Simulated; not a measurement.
# MoNH (triplet): BHLYP, wB97M-V, B2PLYP, RPA-PBE over vertical spin and charge gaps and displaced geometries, def2-SVP

Aim: run MoNH (triplet) with these functionals over vertical spin and charge gaps and displaced geometries, and hold them against the top wave-function level at the same points.

Computed with an electronic-structure code, Gaussian basis. Level: def2-SVP, all electrons in the functionals, frozen cores in the correlation of double hybrids and RPA.

To be run: BHLYP, wB97M-V, B2PLYP, RPA-PBE, at charge 0, triplet; charge 0, singlet; charge 0, quintet; charge 1, doublet; charge 1, quartet; displaced geometry v1; displaced geometry v2 (not every functional at every point).

20 further runs of the same task are left out: 8 that didn't finish, 12 set aside as unsound or not needed.

### 1 The system

The geometry is a PBE0/def2-TZVP stationary point (not a proven minimum). No spin-orbit coupling is included. Elements past krypton take def2 core potentials.

3 atoms, charge 0, spin multiplicity 3.

Atoms are counted from 1 here; the program's logs count them from 0.

Bond lengths: Mo1–N2 1.671 Å, N2–H3 1.015 Å. Angles: Mo1–N2–H3 180.0°.

Coordinates:

```
atom   x (Å)   y (Å)    z (Å)
 Mo1  0.0000  0.0000   1.4524
  N2  0.0000  0.0000  -0.2189
  H3  0.0000  0.0000  -1.2336
```

No dispersion term is added; wB97M-V holds VV10 nonlocal correlation.

The geometry shown and the zero of energy belong to the point charge 0, triplet. The yardstick, UCCSD(T), and other wave-function levels (R restricted, U unrestricted, valence and pair active spaces) come from earlier runs.

### 2 BHLYP, charge 0, triplet

Contents of in.yaml:

```yaml
crystal:
  periodic: [false, false, false]
  atoms:
    - {symbol: Mo, position_ang: [0.000000, 0.000000, 1.452433]}
    - {symbol: N, position_ang: [0.000000, 0.000000, -0.218867]}
    - {symbol: H, position_ang: [0.000000, 0.000000, -1.233567]}
basis:
  gaussian: {orbitals: def2-SVP}
magnetization: {spin_polarized: true, initial_magnetization: 2}
hamiltonian: {xc: {name: BHLYP}}
```

Started as:

```sh
$ dft run in.yaml --threads 1 --pin off --events-out ev --progress --plain --max-ram 2393MiB
```

The log of the run:

```text
Functional definition: BHLYP
  name "BHLYP"
  cite "Becke, J. Chem. Phys. 98, 1372 (1993) doi:10.1063/1.464304"
  cite "Becke, Phys. Rev. A 38, 3098 (1988) doi:10.1103/PhysRevA.38.3098"
  cite "Lee, Yang & Parr, Phys. Rev. B 37, 785 (1988) doi:10.1103/PhysRevB.37.785"
  parameter a = 0.5
  exchange = (1 - a)*b88_x + a*exact_x
  correlation = lyp_c
524 factors; integrals over basis functions are off by at most 1.2e-3 eV
mean field evaluation 1: about -3348.3252 eV, gradient 3.6e1 eV
mean field evaluation 2: about -3320.5026 eV, gradient 8.8e1 eV
mean field evaluation 4: about -3353.2851 eV, gradient 3.6e0 eV
mean field evaluation 8: about -3353.4865 eV, gradient 4.0e-1 eV
mean field evaluation 16: about -3353.5070 eV, gradient 6.6e-3 eV
mean field evaluation 32: about -3353.3902 eV, gradient 9.5e-1 eV
mean field -3353.50701051 eV, -123.2391095477 hartree, gradient 1.1e-5 eV, S^2 2.261232; 3 other end points of the search recorded, 0 dependent functions left out
reference -3353.50713245 eV, -123.2391140286 hartree; 12, 10 occupied and 38, 40 virtual orbitals, 524 factors
Total energy: -3353.50713245 eV, -123.2391140286 hartree
```

It took 3.3 s on 1 thread of Arm Neoverse V2, shared host.

From the report: ⟨S²⟩ of the determinant 2.261 (pure triplet: 2.00).

### 3 BHLYP, charge 1, quartet

in.yaml, as its differences from that of step 2:

```diff
@@ -8,3 +8,4 @@
   gaussian: {orbitals: def2-SVP}
-magnetization: {spin_polarized: true, initial_magnetization: 2}
+total_charge: 1
+magnetization: {spin_polarized: true, initial_magnetization: 3}
 hamiltonian: {xc: {name: BHLYP}}
```

The command is unchanged.

The log of the run:

```text
Functional definition: BHLYP
  name "BHLYP"
  cite "Becke, J. Chem. Phys. 98, 1372 (1993) doi:10.1063/1.464304"
  cite "Becke, Phys. Rev. A 38, 3098 (1988) doi:10.1103/PhysRevA.38.3098"
  cite "Lee, Yang & Parr, Phys. Rev. B 37, 785 (1988) doi:10.1103/PhysRevB.37.785"
  parameter a = 0.5
  exchange = (1 - a)*b88_x + a*exact_x
  correlation = lyp_c
524 factors; integrals over basis functions are off by at most 1.2e-3 eV
mean field evaluation 1: about -3330.9199 eV, gradient 6.3e1 eV
mean field evaluation 2: about -3247.3071 eV, gradient 1.3e2 eV
mean field evaluation 4: about -3346.8517 eV, gradient 6.5e0 eV
mean field evaluation 8: about -3347.1739 eV, gradient 7.3e-1 eV
mean field evaluation 16: about -3347.2262 eV, gradient 8.8e-4 eV
mean field -3347.22615006 eV, -123.0082921835 hartree, gradient 4.4e-5 eV, S^2 3.946564; 1 other end points of the search recorded, 0 dependent functions left out
reference -3347.22628528 eV, -123.0082971525 hartree; 12, 9 occupied and 38, 41 virtual orbitals, 524 factors
Total energy: -3347.22628528 eV, -123.0082971525 hartree
```

It took 2 s on 1 thread of Arm Neoverse V2, shared host.

From the report: ⟨S²⟩ of the determinant 3.947 (pure quartet: 3.75).

From charge 0, triplet: +606.0 kJ/mol.

### 4 BHLYP, displaced geometry v1

Contents of in.yaml:

```yaml
crystal:
  periodic: [false, false, false]
  atoms:
    - {symbol: Mo, position_ang: [-0.015433, -0.009008, 1.474073]}
    - {symbol: N, position_ang: [-0.016266, -0.025151, -0.208380]}
    - {symbol: H, position_ang: [0.031698, 0.034159, -1.265693]}
basis:
  gaussian: {orbitals: def2-SVP}
magnetization: {spin_polarized: true, initial_magnetization: 2}
hamiltonian: {xc: {name: BHLYP}}
```

Same command.

The log of the run:

```text
Functional definition: BHLYP
  name "BHLYP"
  cite "Becke, J. Chem. Phys. 98, 1372 (1993) doi:10.1063/1.464304"
  cite "Becke, Phys. Rev. A 38, 3098 (1988) doi:10.1103/PhysRevA.38.3098"
  cite "Lee, Yang & Parr, Phys. Rev. B 37, 785 (1988) doi:10.1103/PhysRevB.37.785"
  parameter a = 0.5
  exchange = (1 - a)*b88_x + a*exact_x
  correlation = lyp_c
524 factors; integrals over basis functions are off by at most 1.2e-3 eV
mean field evaluation 1: about -3348.4636 eV, gradient 3.5e1 eV
mean field evaluation 2: about -3321.6026 eV, gradient 8.6e1 eV
mean field evaluation 4: about -3353.2256 eV, gradient 3.6e0 eV
mean field evaluation 8: about -3353.4317 eV, gradient 4.4e-1 eV
mean field evaluation 16: about -3353.4576 eV, gradient 1.8e-2 eV
mean field evaluation 32: about -3353.4577 eV, gradient 8.7e-5 eV
mean field -3353.45774923 eV, -123.2372992288 hartree, gradient 7.6e-6 eV, S^2 2.299227; 6 other end points of the search recorded, 0 dependent functions left out
reference -3353.45787173 eV, -123.2373037306 hartree; 12, 10 occupied and 38, 40 virtual orbitals, 524 factors
Total energy: -3353.45787173 eV, -123.2373037306 hartree
```

Wall time 4.4 s (1 thread of Arm Neoverse V2, shared host).

From the report: ⟨S²⟩ of the determinant 2.299 (pure triplet: 2.00).

From charge 0, triplet: +4.8 kJ/mol.

### 5 wB97M-V, charge 0, triplet

Contents of in.yaml:

```yaml
crystal:
  periodic: [false, false, false]
  atoms:
    - {symbol: Mo, position_ang: [0.000000, 0.000000, 1.452433]}
    - {symbol: N, position_ang: [0.000000, 0.000000, -0.218867]}
    - {symbol: H, position_ang: [0.000000, 0.000000, -1.233567]}
basis:
  gaussian: {orbitals: def2-SVP}
magnetization: {spin_polarized: true, initial_magnetization: 2}
hamiltonian: {xc: {name: wB97M-V}}
output: {forces: true, orbitals: {seedname: orbitals}}
```

Launched as before.

The log of the run, shortened:

```text
Functional definition: wB97M-V
  name "wB97M-V"
  cite "Mardirossian & Head-Gordon, J. Chem. Phys. 144, 214110 (2016) doi:10.1063/1.4952647"
  cite "Becke, J. Chem. Phys. 107, 8554 (1997) doi:10.1063/1.475007"
  cite "Vydrov & Van Voorhis, J. Chem. Phys. 133, 244103 (2010) doi:10.1063/1.3521275"
  # Of w^i u^j: cxij and so on, Table III.
[...]
  gx(w, u) = 1 - cx + cx01*u + cx10*w
  gss(w, u) = css00 + css04*u^4 + css10*w + css20*w^2 + css43*w^4*u^3
  gos(w, u) = cos00 + cos10*w + (cos20 + cos21*u)*w^2 + (cos60 + cos61*u)*w^6
[...]
      + integral(e_c_pw_mod_opposite_spin*gos(b97_w_opposite, b97_u_opposite)) + vv10(b, c)
524 factors; integrals over basis functions are off by at most 1.2e-3 eV
130 factors; integrals over basis functions are off by at most 4.5e-5 eV
[...]
mean field -3354.53439291 eV, -123.2768651545 hartree, gradient 2.4e-5 eV, S^2 2.127245; 3 other end points of the search recorded, 0 dependent functions left out
[...]
reference -3354.53443371 eV, -123.2768666538 hartree; 12, 10 occupied and 38, 40 virtual orbitals, 524 factors
Total energy: -3354.53443371 eV, -123.2768666538 hartree
Atom 0 at     0.000000     0.000000     1.452433 Å, force     0.000000    -0.000000     0.050970 eV/Å
Atom 1 at     0.000000     0.000000    -0.218867 Å, force    -0.000000     0.000000     0.221027 eV/Å
Atom 2 at     0.000000     0.000000    -1.233567 Å, force     0.000000     0.000000    -0.271997 eV/Å
Dipole moment:     0.000000     0.000000     0.025081 e Å
```

Run time: 17 s. Hardware: 1 thread of Arm Neoverse V2, shared host.

From the report: ⟨S²⟩ of the determinant 2.127 (pure triplet: 2.00).

### 6 wB97M-V, charge 0, singlet

in.yaml, as its differences from that of step 5:

```diff
@@ -8,3 +8,3 @@
   gaussian: {orbitals: def2-SVP}
-magnetization: {spin_polarized: true, initial_magnetization: 2}
+magnetization: {spin_polarized: true, initial_magnetization: 0}
 hamiltonian: {xc: {name: wB97M-V}}
```

Same command.

The log of the run, shortened:

```text
Functional definition: wB97M-V
  name "wB97M-V"
  cite "Mardirossian & Head-Gordon, J. Chem. Phys. 144, 214110 (2016) doi:10.1063/1.4952647"
  cite "Becke, J. Chem. Phys. 107, 8554 (1997) doi:10.1063/1.475007"
  cite "Vydrov & Van Voorhis, J. Chem. Phys. 133, 244103 (2010) doi:10.1063/1.3521275"
  # Of w^i u^j: cxij and so on, Table III.
[...]
  gx(w, u) = 1 - cx + cx01*u + cx10*w
  gss(w, u) = css00 + css04*u^4 + css10*w + css20*w^2 + css43*w^4*u^3
  gos(w, u) = cos00 + cos10*w + (cos20 + cos21*u)*w^2 + (cos60 + cos61*u)*w^6
[...]
      + integral(e_c_pw_mod_opposite_spin*gos(b97_w_opposite, b97_u_opposite)) + vv10(b, c)
524 factors; integrals over basis functions are off by at most 1.2e-3 eV
130 factors; integrals over basis functions are off by at most 4.5e-5 eV
[...]
mean field -3354.03872892 eV, -123.2586498387 hartree, gradient 1.7e-5 eV, S^2 1.000706; 7 other end points of the search recorded, 0 dependent functions left out
[...]
reference -3354.03877066 eV, -123.2586513725 hartree; 11, 11 occupied and 39, 39 virtual orbitals, 524 factors
Total energy: -3354.03877066 eV, -123.2586513725 hartree
Atom 0 at     0.000000     0.000000     1.452433 Å, force     0.000000    -0.000000    -0.432046 eV/Å
Atom 1 at     0.000000     0.000000    -0.218867 Å, force    -0.000000     0.000000     0.707516 eV/Å
Atom 2 at     0.000000     0.000000    -1.233567 Å, force    -0.000000     0.000000    -0.275469 eV/Å
Dipole moment:     0.000000     0.000000     0.126644 e Å
```

It took 31 s on 1 thread of Arm Neoverse V2, shared host.

From the report: ⟨S²⟩ of the determinant 1.001 (pure singlet: 0.00). The determinant is far from a pure spin state, so its energy mixes those of several spin states (harmless only where they are near-degenerate, as at dissociation).

From charge 0, triplet: +47.8 kJ/mol.

### 7 wB97M-V, charge 0, quintet

in.yaml, as its differences from that of step 6:

```diff
@@ -8,3 +8,3 @@
   gaussian: {orbitals: def2-SVP}
-magnetization: {spin_polarized: true, initial_magnetization: 0}
+magnetization: {spin_polarized: true, initial_magnetization: 4}
 hamiltonian: {xc: {name: wB97M-V}}
```

Launched as before.

The log of the run, shortened:

```text
Functional definition: wB97M-V
  name "wB97M-V"
  cite "Mardirossian & Head-Gordon, J. Chem. Phys. 144, 214110 (2016) doi:10.1063/1.4952647"
  cite "Becke, J. Chem. Phys. 107, 8554 (1997) doi:10.1063/1.475007"
  cite "Vydrov & Van Voorhis, J. Chem. Phys. 133, 244103 (2010) doi:10.1063/1.3521275"
  # Of w^i u^j: cxij and so on, Table III.
[...]
  gx(w, u) = 1 - cx + cx01*u + cx10*w
  gss(w, u) = css00 + css04*u^4 + css10*w + css20*w^2 + css43*w^4*u^3
  gos(w, u) = cos00 + cos10*w + (cos20 + cos21*u)*w^2 + (cos60 + cos61*u)*w^6
[...]
      + integral(e_c_pw_mod_opposite_spin*gos(b97_w_opposite, b97_u_opposite)) + vv10(b, c)
524 factors; integrals over basis functions are off by at most 1.2e-3 eV
130 factors; integrals over basis functions are off by at most 4.5e-5 eV
[...]
mean field -3354.23871128 eV, -123.2659990551 hartree, gradient 1.4e-5 eV, S^2 6.038453; 1 other end points of the search recorded, 0 dependent functions left out
[...]
reference -3354.23874863 eV, -123.2660004273 hartree; 13, 9 occupied and 37, 41 virtual orbitals, 524 factors
Total energy: -3354.23874863 eV, -123.2660004273 hartree
Atom 0 at     0.000000     0.000000     1.452433 Å, force    -0.000000    -0.000000     2.964794 eV/Å
Atom 1 at     0.000000     0.000000    -0.218867 Å, force    -0.000000     0.000000    -2.925506 eV/Å
Atom 2 at     0.000000     0.000000    -1.233567 Å, force    -0.000000     0.000000    -0.039288 eV/Å
Dipole moment:    -0.000000     0.000000     0.215763 e Å
```

Wall time 14 s (1 thread of Arm Neoverse V2, shared host).

From the report: ⟨S²⟩ of the determinant 6.038 (pure quintet: 6.00).

From charge 0, triplet: +28.5 kJ/mol.

### 8 wB97M-V, charge 1, doublet

in.yaml, as its differences from that of step 7:

```diff
@@ -8,3 +8,4 @@
   gaussian: {orbitals: def2-SVP}
-magnetization: {spin_polarized: true, initial_magnetization: 4}
+total_charge: 1
+magnetization: {spin_polarized: true, initial_magnetization: 1}
 hamiltonian: {xc: {name: wB97M-V}}
```

Same command.

The log of the run, shortened:

```text
Functional definition: wB97M-V
  name "wB97M-V"
  cite "Mardirossian & Head-Gordon, J. Chem. Phys. 144, 214110 (2016) doi:10.1063/1.4952647"
  cite "Becke, J. Chem. Phys. 107, 8554 (1997) doi:10.1063/1.475007"
  cite "Vydrov & Van Voorhis, J. Chem. Phys. 133, 244103 (2010) doi:10.1063/1.3521275"
  # Of w^i u^j: cxij and so on, Table III.
[...]
  gx(w, u) = 1 - cx + cx01*u + cx10*w
  gss(w, u) = css00 + css04*u^4 + css10*w + css20*w^2 + css43*w^4*u^3
  gos(w, u) = cos00 + cos10*w + (cos20 + cos21*u)*w^2 + (cos60 + cos61*u)*w^6
[...]
      + integral(e_c_pw_mod_opposite_spin*gos(b97_w_opposite, b97_u_opposite)) + vv10(b, c)
524 factors; integrals over basis functions are off by at most 1.2e-3 eV
130 factors; integrals over basis functions are off by at most 4.5e-5 eV
[...]
mean field -3347.41763456 eV, -123.0153291090 hartree, gradient 1.9e-5 eV, S^2 1.618993; 9 other end points of the search recorded, 0 dependent functions left out
[...]
reference -3347.41768881 eV, -123.0153311025 hartree; 11, 10 occupied and 39, 40 virtual orbitals, 524 factors
Total energy: -3347.41768881 eV, -123.0153311025 hartree
Atom 0 at     0.000000     0.000000     1.452433 Å, force    -0.000000     0.000000    -0.760086 eV/Å
Atom 1 at     0.000000     0.000000    -0.218867 Å, force    -0.000000    -0.000000     1.416726 eV/Å
Atom 2 at     0.000000     0.000000    -1.233567 Å, force    -0.000000     0.000000    -0.656640 eV/Å
Dipole moment:     0.000000     0.000000     0.372501 e Å
```

Wall time 33 s (1 thread of Arm Neoverse V2, shared host).

From the report: ⟨S²⟩ of the determinant 1.619 (pure doublet: 0.75). The determinant is far from a pure spin state, so its energy mixes those of several spin states (harmless only where they are near-degenerate, as at dissociation).

From charge 0, triplet: +686.7 kJ/mol.

### 9 wB97M-V, charge 1, quartet

in.yaml, as its differences from that of step 8:

```diff
@@ -9,4 +9,4 @@
 total_charge: 1
-magnetization: {spin_polarized: true, initial_magnetization: 1}
+magnetization: {spin_polarized: true, initial_magnetization: 3}
 hamiltonian: {xc: {name: wB97M-V}}
-output: {forces: true, orbitals: {seedname: orbitals}}
+output: {orbitals: {seedname: orbitals}}
```

Launched as before.

The log of the run, shortened:

```text
Functional definition: wB97M-V
  name "wB97M-V"
  cite "Mardirossian & Head-Gordon, J. Chem. Phys. 144, 214110 (2016) doi:10.1063/1.4952647"
  cite "Becke, J. Chem. Phys. 107, 8554 (1997) doi:10.1063/1.475007"
  cite "Vydrov & Van Voorhis, J. Chem. Phys. 133, 244103 (2010) doi:10.1063/1.3521275"
  # Of w^i u^j: cxij and so on, Table III.
[...]
  gx(w, u) = 1 - cx + cx01*u + cx10*w
  gss(w, u) = css00 + css04*u^4 + css10*w + css20*w^2 + css43*w^4*u^3
  gos(w, u) = cos00 + cos10*w + (cos20 + cos21*u)*w^2 + (cos60 + cos61*u)*w^6
[...]
      + integral(e_c_pw_mod_opposite_spin*gos(b97_w_opposite, b97_u_opposite)) + vv10(b, c)
524 factors; integrals over basis functions are off by at most 1.2e-3 eV
130 factors; integrals over basis functions are off by at most 4.5e-5 eV
[...]
mean field -3348.07641517 eV, -123.0395388498 hartree, gradient 2.7e-5 eV, S^2 3.854204; 1 other end points of the search recorded, 0 dependent functions left out
reference -3348.07646676 eV, -123.0395407458 hartree; 12, 9 occupied and 38, 41 virtual orbitals, 524 factors
Total energy: -3348.07646676 eV, -123.0395407458 hartree
```

Wall time 9 s (1 thread of Arm Neoverse V2, shared host).

From the report: ⟨S²⟩ of the determinant 3.854 (pure quartet: 3.75).

From charge 0, triplet: +623.1 kJ/mol.

### 10 wB97M-V, displaced geometry v1

Contents of in.yaml:

```yaml
crystal:
  periodic: [false, false, false]
  atoms:
    - {symbol: Mo, position_ang: [-0.015433, -0.009008, 1.474073]}
    - {symbol: N, position_ang: [-0.016266, -0.025151, -0.208380]}
    - {symbol: H, position_ang: [0.031698, 0.034159, -1.265693]}
basis:
  gaussian: {orbitals: def2-SVP}
magnetization: {spin_polarized: true, initial_magnetization: 2}
hamiltonian: {xc: {name: wB97M-V}}
output: {orbitals: {seedname: orbitals}}
```

The command is unchanged.

The log of the run, shortened:

```text
Functional definition: wB97M-V
  name "wB97M-V"
  cite "Mardirossian & Head-Gordon, J. Chem. Phys. 144, 214110 (2016) doi:10.1063/1.4952647"
  cite "Becke, J. Chem. Phys. 107, 8554 (1997) doi:10.1063/1.475007"
  cite "Vydrov & Van Voorhis, J. Chem. Phys. 133, 244103 (2010) doi:10.1063/1.3521275"
  # Of w^i u^j: cxij and so on, Table III.
[...]
  gx(w, u) = 1 - cx + cx01*u + cx10*w
  gss(w, u) = css00 + css04*u^4 + css10*w + css20*w^2 + css43*w^4*u^3
  gos(w, u) = cos00 + cos10*w + (cos20 + cos21*u)*w^2 + (cos60 + cos61*u)*w^6
[...]
      + integral(e_c_pw_mod_opposite_spin*gos(b97_w_opposite, b97_u_opposite)) + vv10(b, c)
524 factors; integrals over basis functions are off by at most 1.2e-3 eV
130 factors; integrals over basis functions are off by at most 4.5e-5 eV
[...]
mean field -3354.49740097 eV, -123.2755057258 hartree, gradient 2.0e-5 eV, S^2 2.144180; 5 other end points of the search recorded, 0 dependent functions left out
reference -3354.49744154 eV, -123.2755072167 hartree; 12, 10 occupied and 38, 40 virtual orbitals, 524 factors
Total energy: -3354.49744154 eV, -123.2755072167 hartree
```

Wall time 20 s (1 thread of Arm Neoverse V2, shared host).

From the report: ⟨S²⟩ of the determinant 2.144 (pure triplet: 2.00).

From charge 0, triplet: +3.6 kJ/mol.

### 11 wB97M-V, displaced geometry v2

Contents of in.yaml:

```yaml
crystal:
  periodic: [false, false, false]
  atoms:
    - {symbol: Mo, position_ang: [0.084376, 0.005225, 1.447431]}
    - {symbol: N, position_ang: [-0.080498, 0.013599, -0.212275]}
    - {symbol: H, position_ang: [-0.003878, -0.018825, -1.235156]}
basis:
  gaussian: {orbitals: def2-SVP}
magnetization: {spin_polarized: true, initial_magnetization: 2}
hamiltonian: {xc: {name: wB97M-V}}
output: {orbitals: {seedname: orbitals}}
```

Launched as before.

The log of the run, shortened:

```text
Functional definition: wB97M-V
  name "wB97M-V"
  cite "Mardirossian & Head-Gordon, J. Chem. Phys. 144, 214110 (2016) doi:10.1063/1.4952647"
  cite "Becke, J. Chem. Phys. 107, 8554 (1997) doi:10.1063/1.475007"
  cite "Vydrov & Van Voorhis, J. Chem. Phys. 133, 244103 (2010) doi:10.1063/1.3521275"
  # Of w^i u^j: cxij and so on, Table III.
[...]
  gx(w, u) = 1 - cx + cx01*u + cx10*w
  gss(w, u) = css00 + css04*u^4 + css10*w + css20*w^2 + css43*w^4*u^3
  gos(w, u) = cos00 + cos10*w + (cos20 + cos21*u)*w^2 + (cos60 + cos61*u)*w^6
[...]
      + integral(e_c_pw_mod_opposite_spin*gos(b97_w_opposite, b97_u_opposite)) + vv10(b, c)
524 factors; integrals over basis functions are off by at most 1.1e-3 eV
130 factors; integrals over basis functions are off by at most 4.4e-5 eV
[...]
mean field -3354.51673365 eV, -123.2762161886 hartree, gradient 1.9e-5 eV, S^2 2.132465; 5 other end points of the search recorded, 0 dependent functions left out
reference -3354.51677450 eV, -123.2762176898 hartree; 12, 10 occupied and 38, 40 virtual orbitals, 524 factors
Total energy: -3354.51677450 eV, -123.2762176898 hartree
```

Run time: 20 s. Hardware: 1 thread of Arm Neoverse V2, shared host.

From the report: ⟨S²⟩ of the determinant 2.132 (pure triplet: 2.00).

From charge 0, triplet: +1.7 kJ/mol.

### 12 B2PLYP, charge 0, triplet

Contents of in.yaml:

```yaml
crystal:
  periodic: [false, false, false]
  atoms:
    - {symbol: Mo, position_ang: [0.000000, 0.000000, 1.452433]}
    - {symbol: N, position_ang: [0.000000, 0.000000, -0.218867]}
    - {symbol: H, position_ang: [0.000000, 0.000000, -1.233567]}
basis:
  gaussian: {orbitals: def2-SVP}
magnetization: {spin_polarized: true, initial_magnetization: 2}
hamiltonian: {xc: {name: B2PLYP}}
correlation: {electrons: outside_noble_gas}
```

Launched as before.

The log of the run, shortened:

```text
Functional definition: B2PLYP
  name "B2PLYP"
  cite "Grimme, J. Chem. Phys. 124, 034108 (2006) doi:10.1063/1.2148954"
  cite "Becke, Phys. Rev. A 38, 3098 (1988) doi:10.1103/PhysRevA.38.3098"
  cite "Lee, Yang & Parr, Phys. Rev. B 37, 785 (1988) doi:10.1103/PhysRevB.37.785"
[...]
524 factors; integrals over basis functions are off by at most 1.2e-3 eV
[...]
mean field -3348.08021473 eV, -123.0396784811 hartree, gradient 4.5e-6 eV, S^2 2.383156; 6 other end points of the search recorded, 0 dependent functions left out
5 core orbitals not correlated: weight in the atoms' cores, before any rotation towards them, 0.989 or more for the frozen orbitals, at most 0.005 for the correlated occupied ones
reference -3348.08032819 eV, -123.0396826507 hartree; 7, 5 occupied and 38, 40 virtual orbitals, 524 factors
second order -11.64311610 eV of doubles, -0.00000000 eV of singles
Total energy: -3351.22396954 eV, -123.1552093394 hartree
```

It took 5 s on 1 thread of Arm Neoverse V2, shared host.

From the report: ⟨S²⟩ of the determinant 2.383 (pure triplet: 2.00).

(Part 1 of 2 ends here.)
